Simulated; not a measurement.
# SrGaSnH: an energy map of one atom, part 2 of 2

This session takes SrGaSnH and sets out to map the energy of atom 3 (Sn) over a plane.

DFT r2SCAN, scalar-relativistic, plane waves, PAW. Earlier steps stand in the parts before.

### Step 9. At p = 0.600, q = -0.600

File input.yaml:

```yaml
crystal:
  lattice:
    - [4.4829020427, 0.0, 0.0]
    - [-2.2414510213, 3.8823070516, 0.0]
    - [0.0, 0.0, 5.1912]
  atoms:
    - { symbol: Sr, position: [0.0, 0.0, 0.0] }
    - { symbol: Ga, position: [0.6666666667, 0.3333333333, 0.6006] }
    - { symbol: Sn, position: [0.4826145437, 0.7759480973, 0.3365197873] }
    - { symbol: H, position: [0.6666666667, 0.3333333333, 0.9366] }
basis:
  ecutwfc: 500
kpoints:
  mp_grid: { grid: [6, 6, 6] }
hamiltonian:
  xc: r2scan
scf:
  occupations: { method: gaussian, width: 0.05 }
output:
  forces: true
  stress: true
  eigenvalues: true
```

Started as:

```console
dft run input.yaml --threads 1 --pin off --max-ram 2560MiB --backend cpu --events-out ev --progress --plain --runs-dir out
```

The log of the run, shortened:

```text
[...]
SCF converged after 7 iterations
Free energy (F): -13400.148268 eV
[...]
E sigma→0 (E₀):  -13400.147902 eV
Entropy (-TS):   -0.000732 eV (-0.183 meV/atom)
Fermi energy:    8.488919 eV
[...]
--- Forces (eV/Å), atoms counted from 1 ---
  atom   1  Sr     2.34690338     1.27228902    -2.50927924
  atom   2  Ga     0.10875800     0.98491185    -0.90299648
  atom   3  Sn    -2.61774387    -2.38829574     3.83934644
  atom   4  H      0.16208680     0.13111584    -0.42712626
[...]
--- Stress (GPa, compression-positive) ---
        7.555804       3.881010      -6.869731
        3.881010       1.183664      -1.718754
       -6.869730      -1.718754       2.218040
  P = ⅓ Tr σ = 3.6525 GPa (36.525 kbar)
--- Band table (eV; the first three rows and the last of 112) ---
  k-point 0: bands = ["-28.8221", "-13.7502", "-13.6012", "-13.5809", "-13.5328", "-13.4902", "-10.3771", "-10.2038", "-10.1705", "-7.2859", "-7.2353", "-7.2174", "-7.2087", "-7.1955", "-1.5884", "2.9113", "5.0762", "7.2307", "8.6749", "9.7871", "10.5092", "11.8976", "12.1549"]
[...]
```

It took 65 s on 1 thread of Arm Neoverse V1, shared host; peak memory 0.65 GiB.

### Step 10. p = 0.600, q = 0.000

input.yaml: that of step 9 with these lines changed.

```diff
@@ -8,3 +8,3 @@
     - { symbol: Ga, position: [0.6666666667, 0.3333333333, 0.6006] }
-    - { symbol: Sn, position: [0.4826145437, 0.7759480973, 0.3365197873] }
+    - { symbol: Sn, position: [0.4826145437, 0.7759480973, 0.4521] }
     - { symbol: H, position: [0.6666666667, 0.3333333333, 0.9366] }
```

Started as:

```console
dft run input.yaml --threads 1 --pin off --max-ram 2560MiB --backend cpu --events-out ev --progress --plain --runs-dir out
```

The log of the run, shortened:

```text
Warning: RAYON_NUM_THREADS=1 ignored (pool sized by the plan → 1); use --threads N
[...]
[... 6 set-up lines as earlier in the session ...]
[...]
Crystal: 4 atoms, lattice volume = 90.348 Å³
Basis set: ecut = 500 eV, 2305 PW (Γ), exchange–correlation on 144×144×160 points (64 copies of the dense FFT grid, shifted against one another)
Bands: 23, of which v1, the nominal top of the filled ones, is band 19 counted from 1 (18 counted from 0)
[... 1 set-up line as earlier in the session ...]
[...]
SCF iter   9: F=-13401.069460 eV  HF=-13401.069460 eV  |F-HF|=3.05e-9  |Δ(HF+E_count)|=   4.11e-8  Δρ=2.97e-6  dr2=1.10e-8  dr2_τ=3.83e-10  ethr=2.63e-10  ⟨swp⟩=7.2  Hψ=12764  notcnv=0
[...]
SCF converged after 9 iterations
Free energy (F): -13401.069460 eV
[...]
E sigma→0 (E₀):  -13401.068787 eV
Entropy (-TS):   -0.001346 eV (-0.337 meV/atom)
Fermi energy:    8.636095 eV
[...]
--- Forces (eV/Å), atoms counted from 1 ---
  atom   1  Sr     0.67562778     0.37862840    -0.30189696
  atom   2  Ga     0.36872640     2.92094450     1.00482508
  atom   3  Sn    -1.24078029    -3.55868635    -0.57380051
  atom   4  H      0.19643068     0.25911788    -0.12907620
[...]
--- Stress (GPa, compression-positive) ---
        0.227304      -1.813861      -1.172336
       -1.813862       7.585161       3.449816
       -1.172336       3.449816       3.148199
  P = ⅓ Tr σ = 3.6536 GPa (36.536 kbar)
--- Band table (eV; the first three rows and the last of 112) ---
[... band rows left out ...]
[...]
```

Run time: 72 s. Hardware: 1 thread of Arm Neoverse V1, shared host; peak memory 0.65 GiB.

### Step 11. p = 0.600, q = 0.600

input.yaml: that of step 10 with these lines changed.

```diff
@@ -8,3 +8,3 @@
     - { symbol: Ga, position: [0.6666666667, 0.3333333333, 0.6006] }
-    - { symbol: Sn, position: [0.4826145437, 0.7759480973, 0.4521] }
+    - { symbol: Sn, position: [0.4826145437, 0.7759480973, 0.5676802127] }
     - { symbol: H, position: [0.6666666667, 0.3333333333, 0.9366] }
```

Started as:

```console
dft run input.yaml --threads 1 --pin off --max-ram 2560MiB --backend cpu --events-out ev --progress --plain --runs-dir out
```

The log of the run, shortened:

```text
[...]
SCF converged after 9 iterations
Free energy (F): -13400.051466 eV
[...]
E sigma→0 (E₀):  -13400.051074 eV
Entropy (-TS):   -0.000785 eV (-0.196 meV/atom)
Fermi energy:    8.472016 eV
[...]
--- Forces (eV/Å), atoms counted from 1 ---
  atom   1  Sr     0.72906977     0.43695629     1.50701059
  atom   2  Ga     0.44758525     4.75042808     0.34101883
  atom   3  Sn    -1.37188300    -5.58981734    -2.21182316
  atom   4  H      0.19523541     0.40244020     0.36389674
[...]
--- Stress (GPa, compression-positive) ---
        1.810934      -5.203501       2.444568
       -5.203502      18.133040       3.663026
        2.444568       3.663027       3.556952
  P = ⅓ Tr σ = 7.8336 GPa (78.336 kbar)
--- Band table (eV; the first three rows and the last of 112) ---
  k-point 0: bands = ["-28.7901", "-13.9419", "-13.7514", "-13.6471", "-13.5660", "-13.5454", "-10.2888", "-10.1441", "-10.1328", "-7.8184", "-7.7531", "-7.6703", "-7.6573", "-7.6118", "-2.4378", "3.4562", "6.0634", "7.1693", "8.1162", "8.9393", "9.4108", "11.8751", "12.0509"]
[...]
```

Run time: 72 s. Hardware: 1 thread of Arm Neoverse V1, shared host; peak memory 0.65 GiB.

### Step 12. Point p = -0.600, q = -0.300

input.yaml: that of step 11 with these lines changed.

```diff
@@ -8,3 +8,3 @@
     - { symbol: Ga, position: [0.6666666667, 0.3333333333, 0.6006] }
-    - { symbol: Sn, position: [0.4826145437, 0.7759480973, 0.5676802127] }
+    - { symbol: Sn, position: [0.1840521229, 0.557385236, 0.3943098937] }
     - { symbol: H, position: [0.6666666667, 0.3333333333, 0.9366] }
```

Started as:

```console
dft run input.yaml --threads 1 --pin off --max-ram 2560MiB --backend cpu --events-out ev --progress --plain --runs-dir out
```

The log of the run, shortened:

```text
[...]
SCF converged after 9 iterations
Free energy (F): -13400.619724 eV
[...]
E sigma→0 (E₀):  -13400.619090 eV
Entropy (-TS):   -0.001267 eV (-0.317 meV/atom)
Fermi energy:    8.668174 eV
[...]
--- Forces (eV/Å), atoms counted from 1 ---
  atom   1  Sr    -0.12529275    -0.67478117    -0.92113072
  atom   2  Ga    -3.76874051    -1.95759155     1.07789305
  atom   3  Sn     4.10118266     2.82631425     0.23491257
  atom   4  H     -0.20716077    -0.19394927    -0.39161672
[...]
--- Stress (GPa, compression-positive) ---
        6.486134       2.914879      -6.765970
        2.914879       3.850248      -1.552245
       -6.765969      -1.552244       2.654964
  P = ⅓ Tr σ = 4.3304 GPa (43.304 kbar)
--- Band table (eV; the first three rows and the last of 112) ---
  k-point 0: bands = ["-28.8562", "-13.6239", "-13.4863", "-13.4639", "-13.4367", "-13.4075", "-10.3282", "-10.2274", "-10.2185", "-7.4084", "-7.3875", "-7.3297", "-7.2865", "-7.2826", "-1.8931", "2.9712", "5.5987", "7.3142", "8.8317", "9.5006", "9.8862", "11.9108", "12.1837"]
[...]
```

Wall time 73 s (1 thread of Arm Neoverse V1, shared host); peak memory 0.65 GiB.

### Step 13. Point p = -0.600, q = 0.300

input.yaml: that of step 12 with these lines changed.

```diff
@@ -8,3 +8,3 @@
     - { symbol: Ga, position: [0.6666666667, 0.3333333333, 0.6006] }
-    - { symbol: Sn, position: [0.1840521229, 0.557385236, 0.3943098937] }
+    - { symbol: Sn, position: [0.1840521229, 0.557385236, 0.5098901063] }
     - { symbol: H, position: [0.6666666667, 0.3333333333, 0.9366] }
```

Started as:

```console
dft run input.yaml --threads 1 --pin off --max-ram 2560MiB --backend cpu --events-out ev --progress --plain --runs-dir out
```

The log of the run, shortened:

```text
[...]
SCF converged after 8 iterations
Free energy (F): -13399.600242 eV
[...]
E sigma→0 (E₀):  -13399.599673 eV
Entropy (-TS):   -0.001139 eV (-0.285 meV/atom)
Fermi energy:    8.315837 eV
[...]
--- Forces (eV/Å), atoms counted from 1 ---
  atom   1  Sr    -0.11458176    -0.30789734     0.60367369
  atom   2  Ga    -8.69707542    -4.50787393     2.16221231
  atom   3  Sn     9.27824735     5.14405077    -2.93012302
  atom   4  H     -0.46659228    -0.32827786     0.16439899
[...]
--- Stress (GPa, compression-positive) ---
       22.003980      12.160199      -8.732220
       12.160199       2.905222      -4.613014
       -8.732218      -4.613013       3.062477
  P = ⅓ Tr σ = 9.3239 GPa (93.239 kbar)
--- Band table (eV; the first three rows and the last of 112) ---
  k-point 0: bands = ["-28.8361", "-14.1058", "-13.7863", "-13.7108", "-13.5338", "-13.5187", "-10.2935", "-10.1861", "-10.1724", "-7.9099", "-7.8210", "-7.7855", "-7.6928", "-7.6567", "-2.3892", "3.2793", "6.5242", "7.0409", "8.3693", "8.8945", "9.4601", "11.9473", "12.2614"]
[...]
```

It took 71 s on 1 thread of Arm Neoverse V1, shared host; peak memory 0.65 GiB.

### Step 14. Point p = -0.300, q = -0.600

input.yaml: that of step 13 with these lines changed.

```diff
@@ -8,3 +8,3 @@
     - { symbol: Ga, position: [0.6666666667, 0.3333333333, 0.6006] }
-    - { symbol: Sn, position: [0.1840521229, 0.557385236, 0.5098901063] }
+    - { symbol: Sn, position: [0.2586927281, 0.6120259514, 0.3365197873] }
     - { symbol: H, position: [0.6666666667, 0.3333333333, 0.9366] }
```

Started as:

```console
dft run input.yaml --threads 1 --pin off --max-ram 2560MiB --backend cpu --events-out ev --progress --plain --runs-dir out
```

The log of the run, shortened:

```text
Warning: RAYON_NUM_THREADS=1 ignored (pool sized by the plan → 1); use --threads N
[...]
[... 6 set-up lines as earlier in the session ...]
[...]
Crystal: 4 atoms, lattice volume = 90.348 Å³
Basis set: ecut = 500 eV, 2305 PW (Γ), exchange–correlation on 144×144×160 points (64 copies of the dense FFT grid, shifted against one another)
Bands: 23, of which v1, the nominal top of the filled ones, is band 19 counted from 1 (18 counted from 0)
[... 1 set-up line as earlier in the session ...]
[...]
SCF iter   7: F=-13400.930447 eV  HF=-13400.930447 eV  |F-HF|=2.12e-8  |Δ(HF+E_count)|=   5.28e-7  Δρ=5.49e-6  dr2=3.23e-8  dr2_τ=2.06e-9  ethr=2.63e-10  ⟨swp⟩=8.1  Hψ=14051  notcnv=0
[...]
SCF converged after 7 iterations
Free energy (F): -13400.930447 eV
[...]
E sigma→0 (E₀):  -13400.930232 eV
Entropy (-TS):   -0.000430 eV (-0.107 meV/atom)
Fermi energy:    8.408381 eV
[...]
--- Forces (eV/Å), atoms counted from 1 ---
  atom   1  Sr    -0.34572906    -0.61171826    -1.27883454
  atom   2  Ga    -0.70084520    -0.48266262    -1.35763998
  atom   3  Sn     1.10399572     1.16063044     3.17397064
  atom   4  H     -0.05741841    -0.06624246    -0.53745923
[...]
--- Stress (GPa, compression-positive) ---
        0.880847      -1.273553      -0.375167
       -1.273553       4.049350       0.857997
       -0.375166       0.857997      -3.514634
  P = ⅓ Tr σ = 0.4719 GPa (4.719 kbar)
--- Band table (eV; the first three rows and the last of 112) ---
[... band rows left out ...]
[...]
```

It took 64 s on 1 thread of Arm Neoverse V1, shared host; peak memory 0.65 GiB.

### Step 15. Results of the scan

Energy above the undisturbed cell in eV/cell; points alike by symmetry are filled in, and a dash was not computed:

```
 p \ q  -0.600  -0.300  0.000  0.300  0.600
-0.600   1.988   1.560  1.821  2.579  3.429
-0.300   1.249       –      –      –      –
 0.000   1.010       –  0.000      –  0.524
 0.300       –       –      –      –      –
 0.600   2.031       –  1.110      –  2.128
```

Pressure in GPa:

| p \ q | -0.600 | -0.300 | 0.000 | 0.300 | 0.600 |
| --- | --- | --- | --- | --- | --- |
| -0.600 | 4.0 | 4.3 | 6.4 | 9.3 | 12.4 |
| -0.300 | 0.5 | – | – | – | – |
| 0.000 | -0.7 | – | -1.2 | – | 1.2 |
| 0.300 | – | – | – | – | – |
| 0.600 | 3.7 | – | 3.7 | – | 7.8 |

Gap on the mesh in eV:

| p \ q | -0.600 | -0.300 | 0.000 | 0.300 | 0.600 |
| --- | --- | --- | --- | --- | --- |
| -0.600 | 0.00 | 0.00 | 0.00 | 0.00 | 0.00 |
| -0.300 | 0.00 | – | – | – | – |
| 0.000 | 0.00 | – | 0.76 | – | 0.22 |
| 0.300 | – | – | – | – | – |
| 0.600 | 0.00 | – | 0.00 | – | 0.00 |

Where the gap reads zero, the mesh chosen for the insulator is on the coarse side.

### Step 16. Summary of results

The summary covers parts 1 to 2.

| quantity | value |
| --- | --- |
| highest point | 3.429 eV/cell at (p, q) = (-0.600, 0.600) |
| lowest point away from the origin | 0.524 eV/cell at (0.000, 0.600) |

In words: The undisturbed cell is the lowest computed point. The gap on the mesh runs from 0.00 to 0.76 eV over the map.

Spin-orbit coupling is left out, though the cell holds Sn; it can move the gap.
